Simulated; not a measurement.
**The cobalt atom (quartet): density functionals in def2-TZVPD**

What do functionals of several rungs give for the cobalt atom (quartet)?

The runs use an electronic-structure code, Gaussian basis; def2-TZVPD, all electrons in the functionals, frozen cores in the correlation of double hybrids and RPA.

Plan: SPW92, PBE, BLYP, revPBE, r2SCAN, B97M-V, PBE0, B3LYP, r2SCANh, r2SCAN0, BHLYP, CAM-B3LYP, wB97X-V, wB97M-V, HSE06, B2PLYP, PBE-QIDH, RPA-PBE.

## 1. The atom

A free atom, in its lowest state of this spin that the program finds.

1 atom, charge 0, spin multiplicity 4.

No dispersion term is added; B97M-V, wB97X-V, wB97M-V hold VV10 nonlocal correlation. B3LYP takes the VWN-RPA correlation. HSE06 is the plane-wave form.

## 2. SPW92 (unrestricted)

File in.yaml:

```yaml
crystal:
  periodic: [false, false, false]
  atoms:
    - {symbol: Co, position_ang: [0.000000, 0.000000, 0.000000]}
basis:
  gaussian: {orbitals: def2-TZVPD}
magnetization: {spin_polarized: true, initial_magnetization: 3}
hamiltonian: {xc: {name: SPW92}}
```

On the command line:

```bash
dft run in.yaml --threads 1 --pin off --events-out ev --progress --plain --max-ram 2393MiB
```

Output:

```text
Functional definition: SPW92
  name "SPW92"
  cite "Dirac, Proc. Camb. Phil. Soc. 26, 376 (1930) doi:10.1017/S0305004100016108"
  cite "Slater, Phys. Rev. 81, 385 (1951) doi:10.1103/PhysRev.81.385"
  cite "Perdew & Wang, Phys. Rev. B 45, 13244 (1992) doi:10.1103/PhysRevB.45.13244"
  exchange = slater_x
  correlation = pw_c
439 factors; their error is unknown
mean field evaluation 1: about -37548.9410 eV, gradient 5.5e1 eV
mean field evaluation 2: about -37192.2139 eV, gradient 2.8e2 eV
mean field evaluation 4: about -37550.0446 eV, gradient 4.4e1 eV
mean field evaluation 8: about -37555.3830 eV, gradient 1.0e1 eV
mean field evaluation 16: about -37555.6158 eV, gradient 1.5e0 eV
mean field evaluation 32: about -37555.6001 eV, gradient 2.7e0 eV
mean field evaluation 64: about -37555.5692 eV, gradient 4.1e0 eV
mean field evaluation 96: about -37553.1329 eV, gradient 2.9e1 eV
mean field evaluation 128: about -37555.6202 eV, gradient 9.4e-2 eV
mean field evaluation 160: about -37552.7966 eV, gradient 2.8e1 eV
mean field evaluation 192: about -37555.6193 eV, gradient 3.0e-3 eV
mean field evaluation 224: about -37554.5123 eV, gradient 3.2e0 eV
mean field evaluation 256: about -37555.6192 eV, gradient 1.1e-2 eV
mean field evaluation 288: about -37555.6206 eV, gradient 4.9e-6 eV
mean field -37555.62056285 eV, -1380.1435995710 hartree, gradient 4.9e-6 eV, S^2 3.751907; 15 other end points of the search recorded, 0 dependent functions left out
reference -37555.62058791 eV, -1380.1436004917 hartree; 15, 12 occupied and 33, 36 virtual orbitals, 439 factors
Total energy: -37555.62058791 eV, -1380.1436004917 hartree
```

It took 17 s on 1 thread of Intel Xeon Platinum 8259CL at 2.50GHz, shared host.

From the report: ⟨S²⟩ of the determinant 3.752 (pure quartet: 3.75).

## 3. PBE (unrestricted)

Edit in.yaml of step 2 so:

```diff
@@ -7,2 +7,3 @@
 magnetization: {spin_polarized: true, initial_magnetization: 3}
-hamiltonian: {xc: {name: SPW92}}
+hamiltonian: {xc: {name: PBE}}
+output: {orbitals: {seedname: orbitals}}
```

Same command.

Output, cut to the lines that bear on the results:

```text
Functional definition: PBE
  name "PBE"
  cite "Perdew, Burke & Ernzerhof, Phys. Rev. Lett. 77, 3865 (1996) doi:10.1103/PhysRevLett.77.3865"
  parent pbe
[...]
439 factors; their error is unknown
[...]
mean field -37619.31380520 eV, -1382.4842830544 hartree, gradient 2.8e-6 eV, S^2 3.751171; 15 other end points of the search recorded, 0 dependent functions left out
reference -37619.31383383 eV, -1382.4842841063 hartree; 15, 12 occupied and 33, 36 virtual orbitals, 439 factors
Total energy: -37619.31383383 eV, -1382.4842841063 hartree
```

Wall time 34 s (1 thread of Intel Xeon Platinum 8259CL at 2.50GHz, shared host).

From the report: ⟨S²⟩ of the determinant 3.751 (pure quartet: 3.75).

## 4. BLYP (unrestricted)

Edit in.yaml of step 3 so:

```diff
@@ -7,3 +7,2 @@
 magnetization: {spin_polarized: true, initial_magnetization: 3}
-hamiltonian: {xc: {name: PBE}}
-output: {orbitals: {seedname: orbitals}}
+hamiltonian: {xc: {name: BLYP}}
```

Launched as before.

Output, cut to the lines that bear on the results:

```text
Functional definition: BLYP
  name "BLYP"
  cite "Becke, Phys. Rev. A 38, 3098 (1988) doi:10.1103/PhysRevA.38.3098"
  cite "Lee, Yang & Parr, Phys. Rev. B 37, 785 (1988) doi:10.1103/PhysRevB.37.785"
[...]
439 factors; their error is unknown
[...]
mean field -37628.10408758 eV, -1382.8073199737 hartree, gradient 4.7e-7 eV, S^2 3.752502; 15 other end points of the search recorded, 0 dependent functions left out
reference -37628.10428735 eV, -1382.8073273149 hartree; 15, 12 occupied and 33, 36 virtual orbitals, 439 factors
Total energy: -37628.10428735 eV, -1382.8073273149 hartree
```

Wall time 45 s (1 thread of Intel Xeon Platinum 8259CL at 2.50GHz, shared host).

From the report: ⟨S²⟩ of the determinant 3.753 (pure quartet: 3.75).

## 5. revPBE (unrestricted)

Edit in.yaml of step 4 so:

```diff
@@ -7,2 +7,2 @@
 magnetization: {spin_polarized: true, initial_magnetization: 3}
-hamiltonian: {xc: {name: BLYP}}
+hamiltonian: {xc: {name: revPBE}}
```

Same command.

Output, cut to the lines that bear on the results:

```text
Functional definition: revPBE
  name "revPBE"
  cite "Zhang & Yang, Phys. Rev. Lett. 80, 890 (1998) doi:10.1103/PhysRevLett.80.890"
  cite "Perdew, Burke & Ernzerhof, Phys. Rev. Lett. 77, 3865 (1996) doi:10.1103/PhysRevLett.77.3865"
[...]
439 factors; their error is unknown
[...]
mean field -37623.27311135 eV, -1382.6297848715 hartree, gradient 1.2e-6 eV, S^2 3.751772; 23 other end points of the search recorded, 0 dependent functions left out
reference -37623.27314662 eV, -1382.6297861678 hartree; 15, 12 occupied and 33, 36 virtual orbitals, 439 factors
Total energy: -37623.27314662 eV, -1382.6297861678 hartree
```

Run time: 55 s. Hardware: 1 thread of Intel Xeon Platinum 8259CL at 2.50GHz, shared host.

From the report: ⟨S²⟩ of the determinant 3.752 (pure quartet: 3.75).

## 6. r2SCAN (unrestricted)

Edit in.yaml of step 5 so:

```diff
@@ -7,2 +7,2 @@
 magnetization: {spin_polarized: true, initial_magnetization: 3}
-hamiltonian: {xc: {name: revPBE}}
+hamiltonian: {xc: {name: r2SCAN}}
```

Launched as before.

Output, cut to the lines that bear on the results:

```text
Functional definition: r2SCAN
  name "r2SCAN"
  cite "Furness, Kaplan, Ning, Perdew & Sun, J. Phys. Chem. Lett. 11, 8208 (2020) doi:10.1021/acs.jpclett.0c02405"
  cite "Furness, Kaplan, Ning, Perdew & Sun, J. Phys. Chem. Lett. 11, 9248 (2020) doi:10.1021/acs.jpclett.0c03077"
  parent r2scan
[...]
439 factors; their error is unknown
[...]
mean field -37625.28658558 eV, -1382.7037786849 hartree, gradient 5.6e-6 eV, S^2 3.751018; 18 other end points of the search recorded, 0 dependent functions left out
reference -37625.28660148 eV, -1382.7037792693 hartree; 15, 12 occupied and 33, 36 virtual orbitals, 439 factors
Total energy: -37625.28660148 eV, -1382.7037792693 hartree
```

Wall time 1.9 min (1 thread of Intel Xeon Platinum 8259CL at 2.50GHz, shared host).

From the report: ⟨S²⟩ of the determinant 3.751 (pure quartet: 3.75).

## 7. B97M-V (unrestricted)

Edit in.yaml of step 6 so:

```diff
@@ -7,2 +7,2 @@
 magnetization: {spin_polarized: true, initial_magnetization: 3}
-hamiltonian: {xc: {name: r2SCAN}}
+hamiltonian: {xc: {name: B97M-V}}
```

Same command.

Output, cut to the lines that bear on the results:

```text
Functional definition: B97M-V
  name "B97M-V"
  cite "Mardirossian & Head-Gordon, J. Chem. Phys. 142, 074111 (2015) doi:10.1063/1.4907719"
  cite "Becke, J. Chem. Phys. 107, 8554 (1997) doi:10.1063/1.475007"
  cite "Vydrov & Van Voorhis, J. Chem. Phys. 133, 244103 (2010) doi:10.1063/1.3521275"
  # Of w^i u^j: cxij and so on, Table III.
[...]
  gx(w, u) = cx00 + cx01*u + cx02*u^2 + (cx10 + cx11*u)*w
  gss(w, u) = css00 + css02*u^2 + css10*w + (css32*w^3 + css42*w^4)*u^2
  gos(w, u) = cos00 + cos01*u + cos03*u^3 + cos10*w + cos32*w^3*u^2
[...]
      + integral(e_c_pw_mod_opposite_spin*gos(b97_w_opposite, b97_u_opposite)) + vv10(b, c)
439 factors; their error is unknown
[...]
mean field -37617.68962785 eV, -1382.4245956378 hartree, gradient 4.1e-6 eV, S^2 3.751789; 30 other end points of the search recorded, 0 dependent functions left out
reference -37617.68966700 eV, -1382.4245970764 hartree; 15, 12 occupied and 33, 36 virtual orbitals, 439 factors
Total energy: -37617.68966700 eV, -1382.4245970764 hartree
```

Wall time 3.6 min (1 thread of Intel Xeon Platinum 8259CL at 2.50GHz, shared host).

From the report: ⟨S²⟩ of the determinant 3.752 (pure quartet: 3.75).

## 8. PBE0 (unrestricted)

Edit in.yaml of step 7 so:

```diff
@@ -7,2 +7,3 @@
 magnetization: {spin_polarized: true, initial_magnetization: 3}
-hamiltonian: {xc: {name: B97M-V}}
+hamiltonian: {xc: {name: PBE0}}
+output: {orbitals: {seedname: orbitals}}
```

Launched as before.

Output, cut to the lines that bear on the results:

```text
Functional definition: PBE0
  name "PBE0"
  cite "Adamo & Barone, J. Chem. Phys. 110, 6158 (1999) doi:10.1063/1.478522"
  cite "Perdew, Burke & Ernzerhof, Phys. Rev. Lett. 77, 3865 (1996) doi:10.1103/PhysRevLett.77.3865"
  parent pbe
[...]
315 factors; integrals over basis functions are off by at most 9.3e-5 eV
[...]
mean field -37619.49102594 eV, -1382.4907957966 hartree, gradient 4.7e-6 eV, S^2 3.750557; 5 other end points of the search recorded, 0 dependent functions left out
reference -37619.49105005 eV, -1382.4907966823 hartree; 15, 12 occupied and 33, 36 virtual orbitals, 315 factors
Total energy: -37619.49105005 eV, -1382.4907966823 hartree
```

It took 7 s on 1 thread of Intel Xeon Platinum 8259CL at 2.50GHz, shared host.

From the report: ⟨S²⟩ of the determinant 3.751 (pure quartet: 3.75).

## 9. B3LYP (unrestricted)

Edit in.yaml of step 8 so:

```diff
@@ -7,3 +7,2 @@
 magnetization: {spin_polarized: true, initial_magnetization: 3}
-hamiltonian: {xc: {name: PBE0}}
-output: {orbitals: {seedname: orbitals}}
+hamiltonian: {xc: {name: B3LYP}}
```

Same command.

Output, cut to the lines that bear on the results:

```text
Functional definition: B3LYP
  name "B3LYP"
  cite "Stephens, Devlin, Chabalowski & Frisch, J. Phys. Chem. 98, 11623 (1994) doi:10.1021/j100096a001"
  cite "Becke, Phys. Rev. A 38, 3098 (1988) doi:10.1103/PhysRevA.38.3098"
  cite "Lee, Yang & Parr, Phys. Rev. B 37, 785 (1988) doi:10.1103/PhysRevB.37.785"
  cite "Vosko, Wilk & Nusair, Can. J. Phys. 58, 1200 (1980) doi:10.1139/p80-159"
[...]
315 factors; integrals over basis functions are off by at most 9.3e-5 eV
[...]
mean field -37626.99265156 eV, -1382.7664754533 hartree, gradient 4.9e-6 eV, S^2 3.751436; 5 other end points of the search recorded, 0 dependent functions left out
reference -37626.99280571 eV, -1382.7664811181 hartree; 15, 12 occupied and 33, 36 virtual orbitals, 315 factors
Total energy: -37626.99280571 eV, -1382.7664811181 hartree
```

It took 9.5 s on 1 thread of Intel Xeon Platinum 8259CL at 2.50GHz, shared host.

From the report: ⟨S²⟩ of the determinant 3.751 (pure quartet: 3.75).

## 10. r2SCANh (unrestricted)

Edit in.yaml of step 9 so:

```diff
@@ -7,2 +7,2 @@
 magnetization: {spin_polarized: true, initial_magnetization: 3}
-hamiltonian: {xc: {name: B3LYP}}
+hamiltonian: {xc: {name: r2SCANh}}
```

The command is unchanged.

Output, cut to the lines that bear on the results:

```text
Functional definition: r2SCANh
  name "r2SCANh"
  cite "Bursch, Neugebauer, Ehlert & Grimme, J. Chem. Phys. 156, 134105 (2022) doi:10.1063/5.0086040"
  cite "Furness, Kaplan, Ning, Perdew & Sun, J. Phys. Chem. Lett. 11, 8208 (2020) doi:10.1021/acs.jpclett.0c02405"
  cite "Furness, Kaplan, Ning, Perdew & Sun, J. Phys. Chem. Lett. 11, 9248 (2020) doi:10.1021/acs.jpclett.0c03077"
  parent r2scan
[...]
315 factors; integrals over basis functions are off by at most 9.3e-5 eV
[...]
mean field -37624.83387091 eV, -1382.6871417276 hartree, gradient 1.4e-6 eV, S^2 3.750571; 12 other end points of the search recorded, 0 dependent functions left out
reference -37624.83388367 eV, -1382.6871421966 hartree; 15, 12 occupied and 33, 36 virtual orbitals, 315 factors
Total energy: -37624.83388367 eV, -1382.6871421966 hartree
```

Run time: 55 s. Hardware: 1 thread of Intel Xeon Platinum 8259CL at 2.50GHz, shared host.

From the report: ⟨S²⟩ of the determinant 3.751 (pure quartet: 3.75).

## 11. r2SCAN0 (unrestricted)

Edit in.yaml of step 10 so:

```diff
@@ -7,2 +7,2 @@
 magnetization: {spin_polarized: true, initial_magnetization: 3}
-hamiltonian: {xc: {name: r2SCANh}}
+hamiltonian: {xc: {name: r2SCAN0}}
```

Same command.

Output, cut to the lines that bear on the results:

```text
Functional definition: r2SCAN0
  name "r2SCAN0"
  cite "Bursch, Neugebauer, Ehlert & Grimme, J. Chem. Phys. 156, 134105 (2022) doi:10.1063/5.0086040"
  cite "Furness, Kaplan, Ning, Perdew & Sun, J. Phys. Chem. Lett. 11, 8208 (2020) doi:10.1021/acs.jpclett.0c02405"
  cite "Furness, Kaplan, Ning, Perdew & Sun, J. Phys. Chem. Lett. 11, 9248 (2020) doi:10.1021/acs.jpclett.0c03077"
  parent r2scan
[...]
315 factors; integrals over basis functions are off by at most 9.3e-5 eV
[...]
mean field -37624.19042121 eV, -1382.6634953874 hartree, gradient 4.4e-6 eV, S^2 3.750586; 4 other end points of the search recorded, 0 dependent functions left out
reference -37624.19043197 eV, -1382.6634957825 hartree; 15, 12 occupied and 33, 36 virtual orbitals, 315 factors
Total energy: -37624.19043197 eV, -1382.6634957825 hartree
```

Run time: 11 s. Hardware: 1 thread of Intel Xeon Platinum 8259CL at 2.50GHz, shared host.

From the report: ⟨S²⟩ of the determinant 3.751 (pure quartet: 3.75).

(Continued in part 2 of 2.)
